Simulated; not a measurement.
# B₂H₅NO₂Si: one molecule under many settings, part 2 of 2

Gaussian basis; the settings change from run to run.

## Step 9: BLYP/def2-mTZVP

This run has charge +1, multiplicity 2, restricted open-shell orbitals, a grid of angular degree 23, a point charge of -1.00 e beside it, D3(BJ) dispersion.

File in.yaml:

```yaml
crystal:
  periodic: [false, false, false]
  atoms:
    - {symbol: B, position_ang: [0.195670, -2.208540, 0.537860]}
    - {symbol: O, position_ang: [-0.034327, -0.903862, 0.757856]}
    - {symbol: Si, position_ang: [0.250971, 0.466566, -0.133823]}
    - {symbol: O, position_ang: [0.731790, 0.008421, -1.624827]}
    - {symbol: B, position_ang: [0.126675, 2.227257, 0.550670]}
    - {symbol: N, position_ang: [-1.006801, 1.633393, -0.027097]}
    - {symbol: H, position_ang: [-0.110110, -2.999504, 1.383282]}
    - {symbol: H, position_ang: [0.702070, -2.577814, -0.496825]}
    - {symbol: H, position_ang: [0.822700, -0.936267, -1.774870]}
    - {symbol: H, position_ang: [0.342769, 3.289656, 1.036911]}
    - {symbol: H, position_ang: [-1.955908, 1.943696, -0.188538]}
basis:
  gaussian: {orbitals: def2-mTZVP, final_grid: {core_spheres: 8, valence_spheres: 7, degree: 23}, point_charges: [{charge: -1.00, position_ang: [5.333, -0.319, 0.586]}]}
total_charge: 1
magnetization: {spin_polarized: false, initial_magnetization: 1}
hamiltonian: {xc: {name: BLYP}, dispersion: d3bj}
output: {forces: true}
```

Started as:

```bash
$ dft run in.yaml --threads 4 --pin off --events-out ev --progress --plain --max-ram 10444MiB
```

The log of the run, shortened:

```text
Functional definition: BLYP
  name "BLYP"
  cite "Becke, Phys. Rev. A 38, 3098 (1988) doi:10.1103/PhysRevA.38.3098"
  cite "Lee, Yang & Parr, Phys. Rev. B 37, 785 (1988) doi:10.1103/PhysRevB.37.785"
[...]
1224 factors; their error is unknown
[...]
mean field -14893.03714444 eV, -547.3090201951 hartree, gradient 1.5e-5 eV, S^2 0.750000; 7 other end points of the search recorded, 0 dependent functions left out
[...]
reference -14893.03749509 eV, -547.3090330813 hartree; 26, 25 occupied and 116, 117 virtual orbitals, 1224 factors
Total energy: -14893.53049974 eV, -547.3271506677 hartree
Atom 0 at     0.195670    -2.208540     0.537860 Å, force     0.548350    -0.938151    -0.266343 eV/Å
Atom 1 at    -0.034327    -0.903862     0.757856 Å, force    -0.203213     1.041606     0.843717 eV/Å
Atom 2 at     0.250971     0.466566    -0.133823 Å, force     0.075009    -3.510450    -1.505862 eV/Å
Atom 3 at     0.731790     0.008421    -1.624827 Å, force    -0.382078     1.468203     0.014159 eV/Å
Atom 4 at     0.126675     2.227257     0.550670 Å, force    -2.342719     2.243569     0.137872 eV/Å
Atom 5 at    -1.006801     1.633393    -0.027097 Å, force     2.420644     0.995231     1.108477 eV/Å
Atom 6 at    -0.110110    -2.999504     1.383282 Å, force    -0.190385    -0.023650    -0.008709 eV/Å
Atom 7 at     0.702070    -2.577814    -0.496825 Å, force     0.023492    -0.047096     0.142053 eV/Å
Atom 8 at     0.822700    -0.936267    -1.774870 Å, force     0.538805    -0.925572    -0.250300 eV/Å
Atom 9 at     0.342769     3.289656     1.036911 Å, force     0.640213    -0.250356     0.117318 eV/Å
Atom 10 at    -1.955908     1.943696    -0.188538 Å, force    -0.649078    -0.089128    -0.281937 eV/Å
Dipole moment:     0.044222     0.245193     0.096907 e Å
```

Run time: 8 s. Hardware: 4 threads, shared host; peak memory 0.36 GiB.

Largest force 3.821 eV/Å.

## Step 10: B2GP-PLYP/pcseg-2

Options: coordinates scaled by 1.25, a point charge of -1.00 e beside it.

File in.yaml:

```yaml
crystal:
  periodic: [false, false, false]
  atoms:
    - {symbol: B, position_ang: [0.244587, -2.760674, 0.672326]}
    - {symbol: O, position_ang: [-0.042909, -1.129827, 0.947320]}
    - {symbol: Si, position_ang: [0.313714, 0.583208, -0.167278]}
    - {symbol: O, position_ang: [0.914738, 0.010526, -2.031033]}
    - {symbol: B, position_ang: [0.158344, 2.784071, 0.688337]}
    - {symbol: N, position_ang: [-1.258502, 2.041741, -0.033871]}
    - {symbol: H, position_ang: [-0.137637, -3.749380, 1.729103]}
    - {symbol: H, position_ang: [0.877587, -3.222268, -0.621032]}
    - {symbol: H, position_ang: [1.028375, -1.170334, -2.218587]}
    - {symbol: H, position_ang: [0.428462, 4.112070, 1.296138]}
    - {symbol: H, position_ang: [-2.444885, 2.429620, -0.235672]}
basis:
  gaussian: {orbitals: pcseg-2, point_charges: [{charge: -1.00, position_ang: [4.172, 0.472, 0.360]}]}
hamiltonian: {xc: {name: B2GP-PLYP}}
output: {forces: true}
```

Launched as before.

The log of the run, shortened:

```text
Functional definition: B2GP-PLYP
  name "B2GP-PLYP"
  cite "Karton, Tarnopolsky, Lamère, Schatz & Martin, J. Phys. Chem. A 112, 12868 (2008) doi:10.1021/jp801805p"
  cite "Becke, Phys. Rev. A 38, 3098 (1988) doi:10.1103/PhysRevA.38.3098"
  cite "Lee, Yang & Parr, Phys. Rev. B 37, 785 (1988) doi:10.1103/PhysRevB.37.785"
[...]
1521 factors; integrals over basis functions are off by at most 1.5e-3 eV
[...]
mean field -14867.52723789 eV, -546.3715484206 hartree, gradient 3.5e-6 eV, S^2 0.000000; 0 other end points of the search recorded, 0 dependent functions left out
10 core orbitals not correlated: weight in the atoms' cores, before any rotation towards them, 1.000 or more for the frozen orbitals, at most 0.000 for the correlated occupied ones
reference -14867.52742338 eV, -546.3715552372 hartree; 16, 16 occupied and 228, 228 virtual orbitals, 1521 factors
[...]
Atom 1 at    -0.042909    -1.129827     0.947320 Å, force     1.163113    -2.787131    -2.571727 eV/Å
Atom 2 at     0.313714     0.583208    -0.167278 Å, force    -0.473616    -0.876880    -0.848772 eV/Å
Atom 3 at     0.914738     0.010526    -2.031033 Å, force    -1.102479    -3.847811     2.587251 eV/Å
Atom 4 at     0.158344     2.784071     0.688337 Å, force    -3.801296    -1.142559    -1.638679 eV/Å
Atom 5 at    -1.258502     2.041741    -0.033871 Å, force     1.764587     1.276645     1.033676 eV/Å
Atom 6 at    -0.137637    -3.749380     1.729103 Å, force     0.908675     2.763488    -2.637986 eV/Å
Atom 7 at     0.877587    -3.222268    -0.621032 Å, force    -1.664665     1.228474     3.280779 eV/Å
Atom 8 at     1.028375    -1.170334    -2.218587 Å, force    -0.606046     5.584244     1.569236 eV/Å
Atom 9 at     0.428462     4.112070     1.296138 Å, force    -0.511330    -3.517021    -1.540087 eV/Å
Atom 10 at    -2.444885     2.429620    -0.235672 Å, force     4.635928    -1.273799     0.865697 eV/Å
Dipole moment:     0.417453     0.103362     0.063520 e Å
```

Wall time 14 s (4 threads, shared host); peak memory 0.81 GiB.

Largest force 5.832 eV/Å, dipole 2.09 D.

## Step 11: The runs in one table

| level | charge | multiplicity | geometry | functions | energy (eV) | time |
| --- | --- | --- | --- | --- | --- | --- |
| PBE0/def2-TZVPP | 0 | 1 | shaken | 267 | -14887.983 | 3.2 s |
| r2SCAN0/6-31G | 1 | 2 | shaken, point charge | 68 | -14870.132 | 3.4 s |
| PBE0/aug-cc-pVTZ | 1 | 2 | relaxed | 395 | -14881.492 | 29 s |
| PBE0-DH/def2-TZVPP | 0 | 1 | relaxed | 267 | -14890.466 | 15 s |
| r2SCAN/def2-TZVP | 1 | 2 | scaled | 222 | -14877.578 | 33 s |
| MP2/def2-TZVPD | 0 | 1 | shaken | 279 | -14878.996 | 45 s |
| r2SCAN0/def2-TZVP | 1 | 2 | shaken | 222 | -14885.388 | 64 s |
| BLYP/def2-mTZVP | 1 | 2 | relaxed, point charge | 142 | -14893.530 | 8 s |
| B2GP-PLYP/pcseg-2 | 0 | 1 | scaled, point charge | 254 | -14879.861 | 14 s |

## Step 12: Outcome

The summary covers parts 1 to 2.

| quantity | value |
| --- | --- |
| runs | 9 |
| quickest | PBE0/def2-TZVPP, 3.2 s |
| slowest | r2SCAN0/def2-TZVP, 64 s |

The runs differ in state or geometry as well as level, so their energies can't be set against each other. Run time spans a factor of 20, from PBE0/def2-TZVPP to r2SCAN0/def2-TZVP. The jobs differ in tasks and options as well as level. At the PBE0-D4/def2-TZVP geometry and in the same state, runs without warnings or point charges leave forces up to 0.34 eV/Å (PBE0-DH/def2-TZVPP), against 7.4 eV/Å where the atoms were moved.
